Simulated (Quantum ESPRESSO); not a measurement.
## CoO under changes of volume

One of the cells (9.684 Å³/atom); the others are scaled copies at fixed shape and fractional positions:

```
CELL_PARAMETERS angstrom
0.00000 2.13150 2.13150
2.13150 0.00000 2.13150
2.13150 2.13150 0.00000
ATOMIC_POSITIONS crystal
Co 0.00000 0.00000 0.00000
O 0.50000 0.50000 0.50000
```

- Program: Quantum ESPRESSO 7.5
- Functional: PBE
- Potentials or basis: SSSP 1.3 efficiency PBE
- Cutoff: 748 eV
- Density cutoff: 5987 eV
- k mesh: 11 × 11 × 11
- Occupations: fermi-dirac, width 0.05 eV
- Spin: collinear spin, ferromagnetic start
- Starting moments: [2.0, 0.0] μB

| volume (Å³/atom) | energy over the lowest point (meV/atom) | pressure (GPa) | moment (μB per cell) |
| --- | --- | --- | --- |
| 9.103 | ? | ? | ? |
| 9.297 | 5.23 | 5.7 | 2.94 |
| 9.490 | 0.25 | 1.8 | 2.97 |
| 9.684 | 0.00 | -1.9 | 2.99 |
| 9.878 | 4.15 | -5.3 | 3.00 |
| 10.071 | 12.24 | -8.3 | 3.00 |
| 10.265 | 23.90 | -11.1 | 3.00 |

What does the run at 9.103 Å³/atom give?

Energy over the lowest point 15.01 meV/atom; pressure 9.9 GPa; moment 2.88 μB per cell.

Worked out: A Birch-Murnaghan fit of order 3 (a polynomial in V^(-2/3)) to the other rows has its minimum at 9.60 Å³/atom with B0 = V·E''(V) = 186 GPa and B' = 3.9. It gives 15.57 meV/atom at 9.103 Å³/atom, against the run's 15.01, and -dE/dV = 10.9 GPa, against 9.9. A parabola through the other rows of the moment, of slope 0.208 μB per Å³/atom there, extrapolates to 2.90 μB, against the run's 2.88.

Energies are extrapolated to zero smearing.

Caveats: a cell with one magnetic atom can't hold antiferromagnetic order, which such compounds often take.

Cost: 7 timed runs behind this (PBE single point; inputs of 2 atoms) needed 61 to 87 s of wall time each (median 66 s), on one thread of Arm Neoverse V1. Launch command: `OMP_NUM_THREADS=1 pw.x -in pw.in > pw.out`. The hosts were shared, so the times are rough.
